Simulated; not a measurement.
**LuRu3B2 (P6/mmm): B in place of Lu and Lu in place of B**

Aim: put B in place of Lu and Lu in place of B into a supercell of LuRu3B2 (P6/mmm) with 18 atoms, relax the atoms and find what it costs and how the neighbours respond.

Method: DFT PBEsol, scalar-relativistic, plane waves, PAW.

1 further run of the same task is left out (set aside as unsound or not needed). Runs told in other sessions of the task aren't counted.

## Step 1: The structure to begin with

The cell holds 18 atoms (B6Lu3Ru9): a = 6.187 Å, b = 6.187 Å, c = 6.187 Å, α = 98.59°, β = 98.59°, γ = 98.59°.

The coordinates of this cell stand in the input of its own run.

The host was relaxed before at PBEsol: a = 5.415 Å, b = 5.415 Å, c = 2.991 Å, α = 90.00°, β = 90.00°, γ = 120.00° (conventional cell), 12.662 Å³/atom.

Places, in fractions of the supercell: B in place of Lu at (0.333, 0.333, 0.333); Lu in place of B at (0.667, 0.333, 0.000). Its neighbours start displaced at random, with a spread of 0.03 Å in each coordinate.

## Step 2: The perfect crystal in the supercell of 18 atoms

Contents of input.yaml:

```yaml
crystal:
  lattice:
    - [2.7076244984, -4.6897432048, 2.9913715468]
    - [2.7076245034, 4.689743202, 2.9913715468]
    - [-5.4152490018, 2.9e-09, 2.9913715468]
  atoms:
    - { symbol: Lu, position: [0.3333333333, 0.3333333333, 0.3333333333] }
    - { symbol: Lu, position: [0.6666666667, 0.6666666667, 0.6666666667] }
    - { symbol: Lu, position: [1.0, 0.0, 0.0] }
    - { symbol: B, position: [0.6666666667, 0.3333333333, 0.0] }
    - { symbol: B, position: [1.0, 0.6666666667, 0.3333333333] }
    - { symbol: B, position: [0.3333333333, 0.0, 0.6666666667] }
    - { symbol: B, position: [0.3333333333, 0.6666666667, 1.0] }
    - { symbol: B, position: [0.6666666667, 0.0, 0.3333333333] }
    - { symbol: B, position: [0.0, 0.3333333333, 0.6666666667] }
    - { symbol: Ru, position: [0.3333333333, 0.3333333333, 0.8333333333] }
    - { symbol: Ru, position: [0.6666666667, 0.6666666667, 0.1666666667] }
    - { symbol: Ru, position: [0.0, 0.0, 0.5] }
    - { symbol: Ru, position: [1.0, 0.5, 1.0] }
    - { symbol: Ru, position: [0.3333333333, 0.8333333333, 0.3333333333] }
    - { symbol: Ru, position: [0.6666666667, 0.1666666667, 0.6666666667] }
    - { symbol: Ru, position: [0.1666666667, 0.6666666667, 0.6666666667] }
    - { symbol: Ru, position: [0.5, 0.0, 1.0] }
    - { symbol: Ru, position: [0.8333333333, 0.3333333333, 0.3333333333] }
basis:
  ecutwfc: 420
  xc_grid: 2
kpoints:
  mp_grid: { grid: [4, 4, 4], shift: [0.5, 0.5, 0.5] }
hamiltonian:
  xc: pbesol
scf:
  occupations: { method: gaussian, width: 0.05 }
output:
  forces: true
  stress: true
  eigenvalues: true
  write_density: true
  write_potential: true
  elf: true
  volumetric_format: npy
```

The run is started by

```sh
> dft run input.yaml --threads 8 --pin off --max-ram 14336MiB --backend cpu --events-out ev --progress --plain --runs-dir out
```

Standard output (excerpt; [...] marks lines left out):

```text
Warning: RAYON_NUM_THREADS=8 ignored (pool sized by the plan → 8); use --threads N
[...]
Pseudopotentials: kind: paw
Pseudopotential: Lu, paw, valence charge 25, recommended cutoff 420 eV (normal), Lu.paw
Pseudopotential: B, paw, valence charge 3, recommended cutoff 420 eV (normal), B.paw
Pseudopotential: Ru, paw, valence charge 16, recommended cutoff 420 eV (normal), Ru.paw
Functional definition: PBEsol
[...]
Crystal: 18 atoms, lattice volume = 227.908 Å³
Basis set: ecut = 420 eV, 4461 PW (Γ), exchange–correlation on 90×90×90 points (8 copies of the dense FFT grid, shifted against one another)
Bands: 143, of which v1, the nominal top of the filled ones, is band 119 counted from 1 (118 counted from 0)
Symmetry: 36 space group operations
Space group: P6/mmm (ITA 191), of the structure as read, at distance tolerance 6.1e-5 Å
k-points: 10 of 64
[...]
SCF iter   1: F=—  HF=-97107.576936 eV  |F-HF|=—  |Δ(HF+E_count)|=         —  Δρ=8.37e-3  dr2=2.15e-1  ethr=1.77e-3  ⟨swp⟩=6.0  Hψ=5825  notcnv=0  defer=31
[...]
SCF iter   8: F=-97107.513909 eV  HF=-97107.513909 eV  |F-HF|=4.69e-8  |Δ(HF+E_count)|=   6.95e-7  Δρ=6.33e-6  dr2=5.73e-8  ethr=4.22e-11  ⟨swp⟩=18.6  Hψ=16937  notcnv=0
[...]
SCF converged after 8 iterations
Free energy (F): -97107.513909 eV
[...]
E sigma→0 (E₀):  -97107.508002 eV
Entropy (-TS):   -0.011814 eV (-0.656 meV/atom)
Fermi energy:    19.378498 eV
[...]
--- Forces (eV/Å), atoms counted from 1 ---
  atom   1  Lu     0.00000000    -0.00000000     0.00000000
  atom   2  Lu    -0.00000000    -0.00000000     0.00000000
  atom   3  Lu     0.00000000     0.00000000     0.00000000
  atom   4  B     -0.00000000     0.00000000     0.00000000
  atom   5  B     -0.00000000     0.00000000     0.00000000
  atom   6  B     -0.00000000     0.00000000     0.00000000
  atom   7  B      0.00000000    -0.00000000    -0.00000000
  atom   8  B      0.00000000     0.00000000    -0.00000000
[...]
--- Stress (GPa, compression-positive) ---
        0.123011       0.000000       0.000000
        0.000000       0.123011      -0.000000
        0.000000      -0.000000      -0.437729
  P = ⅓ Tr σ = -0.0639 GPa (-0.639 kbar)
--- Band table (eV; the first three rows and the last of 10) ---
[...]
```

Run time: 4.9 s. Hardware: 8 threads of Arm Neoverse V2, shared host; peak memory 1.5 GiB.

This gives: volume 12.662 Å³/atom, pressure -0.06 GPa, no gap.

## Step 3: Charge 0, atoms relaxed

Contents of input.yaml:

```yaml
crystal:
  lattice:
    - [2.7076244984, -4.6897432048, 2.9913715468]
    - [2.7076245034, 4.689743202, 2.9913715468]
    - [-5.4152490018, 2.9e-09, 2.9913715468]
  atoms:
    - { symbol: B, position: [0.3351828096, 0.3314874467, 0.3289503087] }
    - { symbol: Lu, position: [0.6609913737, 0.6569897717, 0.6642456407] }
    - { symbol: Lu, position: [0.9951018861, 0.0024810817, -0.0050574054] }
    - { symbol: Lu, position: [0.6636610512, 0.3244514885, -0.0041509705] }
    - { symbol: B, position: [1.0, 0.6666666667, 0.3333333333] }
    - { symbol: B, position: [0.3333333333, 0.0, 0.6666666667] }
    - { symbol: B, position: [0.3333333333, 0.6666666667, 1.0] }
    - { symbol: B, position: [0.6666666667, 0.0, 0.3333333333] }
    - { symbol: B, position: [0.0054937512, 0.3372894352, 0.660922998] }
    - { symbol: Ru, position: [0.3341270845, 0.3413446234, 0.8294858326] }
    - { symbol: Ru, position: [0.6644037873, 0.6586486879, 0.1649079048] }
    - { symbol: Ru, position: [0.0033233412, 0.0017241532, 0.497513723] }
    - { symbol: Ru, position: [1.0032646807, 0.5022102967, 1.0062652127] }
    - { symbol: Ru, position: [0.3413144155, 0.8382250778, 0.3354113399] }
    - { symbol: Ru, position: [0.6664225758, 0.1576075743, 0.6617984195] }
    - { symbol: Ru, position: [0.1665149884, 0.6585121525, 0.6711656118] }
    - { symbol: Ru, position: [0.5013731647, -0.0038322892, 0.9938728864] }
    - { symbol: Ru, position: [0.8374552028, 0.3291938573, 0.3302241989] }
basis:
  ecutwfc: 420
  xc_grid: 2
kpoints:
  mp_grid: { grid: [4, 4, 4], shift: [0.5, 0.5, 0.5] }
hamiltonian:
  xc: pbesol
scf:
  occupations: { method: gaussian, width: 0.05 }
output:
  forces: true
  stress: false
  eigenvalues: true
relax:
  adjacent_minimum: "off"
  f_tol: 0.03
  max_steps: 40
```

The run is started by

```sh
> dft run input.yaml --threads 8 --pin off --max-ram 14336MiB --backend cpu --events-out ev --progress --plain --runs-dir out
```

Standard output (excerpt; [...] marks lines left out):

```text
Warning: RAYON_NUM_THREADS=8 ignored (pool sized by the plan → 8); use --threads N
[...]
[... 5 set-up lines as earlier in the session ...]
[...]
Crystal: 18 atoms, lattice volume = 227.908 Å³
Basis set: ecut = 420 eV, 4461 PW (Γ), exchange–correlation on 90×90×90 points (8 copies of the dense FFT grid, shifted against one another)
Bands: 143, of which v1, the nominal top of the filled ones, is band 119 counted from 1 (118 counted from 0)
Symmetry: 1 space group operations
Space group: P1 (ITA 1), of the structure as read, at distance tolerance 6.1e-5 Å
k-points: 32 of 64 (time reversal used)
[...]
relax step  17: F+E_penalty+E_count = -97104.29880534 eV  Δ(F+E_penalty+E_count) = -3.570e-1 eV  max|allowed force component| = 3.784e-1 eV/Å  Δτ_max = 0.1901 Å  (9 SCF iters, dr2 threshold 1.00e-4 eV, accepted)
[...]
relax step  25: F+E_penalty+E_count = -97104.58826182 eV  Δ(F+E_penalty+E_count) = -9.291e-3 eV  max|allowed force component| = 1.207e-1 eV/Å  Δτ_max = 0.0976 Å  (7 SCF iters, dr2 threshold 3.40e-6 eV, accepted)
[...]
relax step  32: F+E_penalty+E_count = -97104.99506125 eV  Δ(F+E_penalty+E_count) = -1.470e-2 eV  max|allowed force component| = 1.815e-1 eV/Å  Δτ_max = 0.0576 Å  (8 SCF iters, dr2 threshold 3.35e-5 eV, accepted)
relax step  33: F+E_penalty+E_count = -97105.00486573 eV  Δ(F+E_penalty+E_count) = -9.804e-3 eV  max|allowed force component| = 5.883e-2 eV/Å  Δτ_max = 0.0312 Å  (8 SCF iters, dr2 threshold 7.79e-6 eV, accepted)
[...]
SCF iter   3: F=—  HF=-97105.006313 eV  |F-HF|=—  |Δ(HF+E_count)|=   8.44e-4  Δρ=3.95e-4  dr2=2.53e-4  ethr=2.18e-6  ⟨swp⟩=2.0  Hψ=7649  notcnv=0  defer=543
```

[end of part 1 of 2]
